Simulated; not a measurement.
# SnI3 (Pm-3m): charge-density difference against the sublattices, by script

Wanted for SnI3 (Pm-3m): a charge-density difference against the sublattices.

Program: the Python package of the program. Level of theory: DFT LDA, plane waves, PAW. These are calculated values, not measurements.

### 1 Starting point

It takes space group Pm-3m (No. 221, cubic). Conventional cell: a = 6.015 Å, b = 6.015 Å, c = 6.015 Å, α = 90.00°, β = 90.00°, γ = 90.00°. Around Sn (site symmetry m-3m) lie 6 I at 3.01 Å. Around I (site symmetry 4/mmm) lie 2 Sn at 3.01 Å.

The script holds or builds the structure itself.

### 2 The script

Input file sni3.py:

```python
"""Charge transfer in SnI3 from a density difference."""

from dataclasses import dataclass

import dft as az
import numpy as np


@dataclass
class Options:
    functional: str = "LDA"
    occupations: str = "Fermi-Dirac"
    width_ev: float = 0.1
    cutoff_ev: int = 460
    kmesh: tuple[int, ...] = (4, 4, 4)


settings = Options()

vectors0 = np.array([
    [6.015188, 0.0, 0.0],
    [0.0, 6.015188, 0.0],
    [0.0, 0.0, 6.015188],
])
sites = [
    ("Sn", (0.0, 0.0, 0.0)),
    ("I", (0.5, 0.0, 0.0)),
    ("I", (0.0, 0.0, 0.5)),
    ("I", (0.0, 0.5, 0.0)),
]


def build(cell):
    crystal = az.Crystal(lattice=az.Lattice.of(cell))
    for symbol, position in sites:
        crystal = crystal.atom(symbol, position)
    return crystal

# one cutoff and one grid for all runs, so that the fields can be subtracted
def solve(crystal):
    return (
        crystal.calculation()
        .functional(settings.functional)
        .occupations(settings.occupations, width=settings.width_ev)
        .basis(settings.cutoff_ev, grid_basis="typed")  # cutoff of the orbital basis
        .kpoints(*settings.kmesh)
        .density()  # keep the density on its grid
        .run(threads=1)
    )


whole = solve(build(vectors0))
difference = whole.density().channels[0].density_e_per_ang3.copy()
binding = whole.report["free_energy_ev"]
for element in ["Sn", "I"]:
    part = az.Crystal(lattice=az.Lattice.of(vectors0))
    for symbol, position in sites:
        if symbol == element:
            part = part.atom(symbol, position)
    alone = solve(part)
    difference -= alone.density().channels[0].density_e_per_ang3
    binding -= alone.report["free_energy_ev"]
    print(f"{element} sublattice: {alone.report['n_electrons']:g} electrons, {alone.report['n_iterations']} iterations")

voxel = abs(np.linalg.det(vectors0)) / difference.size
print(f"energy of the crystal less its unpolarised sublattices: {binding / len(sites):.4f} eV/atom")
print(f"net charge of the difference {difference.sum() * voxel:.5f} e, charge moved {0.5 * np.abs(difference).sum() * voxel:.3f} e")
print(f"extremes {difference.min():.4f} and {difference.max():.4f} e/A^3")
for (symbol, position) in sites:
    index = tuple(int(round(p * n)) % n for p, n in zip(position, difference.shape))
    print(f"  change of the pseudo-density at the grid point nearest {symbol}: {difference[index]:+.4f} e/A^3")
profile = difference.mean(axis=(0, 1))
print("planar mean along the third vector:", np.round(profile[:: max(len(profile) // 12, 1)], 4))
```

### 3 The input behind the calls

The package turns the script's settings into the engine's input (first run):

```yaml
crystal:
  lattice:
    - [6.015188, 0.0, 0.0]
    - [0.0, 6.015188, 0.0]
    - [0.0, 0.0, 6.015188]
  atoms:
    - { symbol: Sn, position: [0.0, 0.0, 0.0] }
    - { symbol: I, position: [0.5, 0.0, 0.0] }
    - { symbol: I, position: [0.0, 0.0, 0.5] }
    - { symbol: I, position: [0.0, 0.5, 0.0] }
basis:
  ecutwfc: 460.0
  fft_grid_basis: typed
kpoints:
  mp_grid:
    grid: [4, 4, 4]
hamiltonian:
  xc: lda
scf:
  occupations:
    method: fermi_dirac
    width: 0.1
output:
  write_density: true
```

### 4 Running it

Started as:

```
$ python sni3.py
```

Output:

```text
Sn sublattice: 14 electrons, 6 iterations
I sublattice: 51 electrons, 6 iterations
energy of the crystal less its unpolarised sublattices: -1.9105 eV/atom
net charge of the difference -0.00000 e, charge moved 0.535 e
extremes -0.0381 and 0.0736 e/A^3
  change of the pseudo-density at the grid point nearest Sn: +0.0736 e/A^3
  change of the pseudo-density at the grid point nearest I: +0.0212 e/A^3
  change of the pseudo-density at the grid point nearest I: +0.0212 e/A^3
  change of the pseudo-density at the grid point nearest I: +0.0212 e/A^3
planar mean along the third vector: [ 0.0017 -0.     -0.0015 -0.0011 -0.0003 -0.0002 -0.0001  0.0024  0.0024
 -0.0001 -0.0002 -0.0003 -0.0011 -0.0015 -0.    ]
```

It took 6.9 s on 1 thread of AMD EPYC 7R43 (Zen 3), shared host; peak memory 0.53 GiB.

### 5 What changed from run to run

The engine's inputs for the other runs:

Run 2, against run 1:

```diff
@@ -8,3 +7,0 @@
-    - { symbol: I, position: [0.5, 0.0, 0.0] }
-    - { symbol: I, position: [0.0, 0.0, 0.5] }
-    - { symbol: I, position: [0.0, 0.5, 0.0] }
```

Run 3, against run 1:

```diff
@@ -7 +6,0 @@
-    - { symbol: Sn, position: [0.0, 0.0, 0.0] }
```

### 6 What the script built

Run 3 starts from these 3 atoms:

```xyz
3
Lattice="6.015 0.000 0.000 0.000 6.015 0.000 0.000 0.000 6.015" Properties=species:S:1:pos:R:3 pbc="T T T"
I     3.008    0.000    0.000
I     0.000    0.000    3.008
I     0.000    3.008    0.000
```

### 7 The engine's runs

From the records of these 3 runs:

| run | system | energy (eV/atom) | volume (Å³/atom) | SCF cycles | CPU time (s) |
| --- | --- | --- | --- | --- | --- |
| 1 | SnI3 (4 atoms) | -6986.9307 | 54.41 | 6 | 3 |
| 2 | Sn (1 atom) | -5875.6719 | 217.64 | 6 | 0.97 |
| 3 | I (3 atoms) | -7354.8029 | 72.55 | 6 | 2.1 |

Energies are free energies F = E - TS of the smeared occupations. Totals carry meaning only in balanced differences at one level of theory.

### 8 Results

```
                    quantity            value
                charge moved          0.535 e
crystal less its sublattices  -1.9105 eV/atom
               runs compared                3
```

What this shows: All 3 runs converged. A cell with an odd number of electrons is run without spin, so a magnetic state may lie lower. For a metal this k-point mesh is coarse: forces and stresses can move by several per cent on a finer one, and energies by some meV an atom. Densities and potentials on the grid are those of the valence electrons, and inside the cores they hang on the potentials used. The structure comes from a database of computed cells and needn't be a stable or known phase. The fields are smooth valence densities, so values at the nuclei aren't all-electron ones; the sublattices are artificial, unpolarised references.
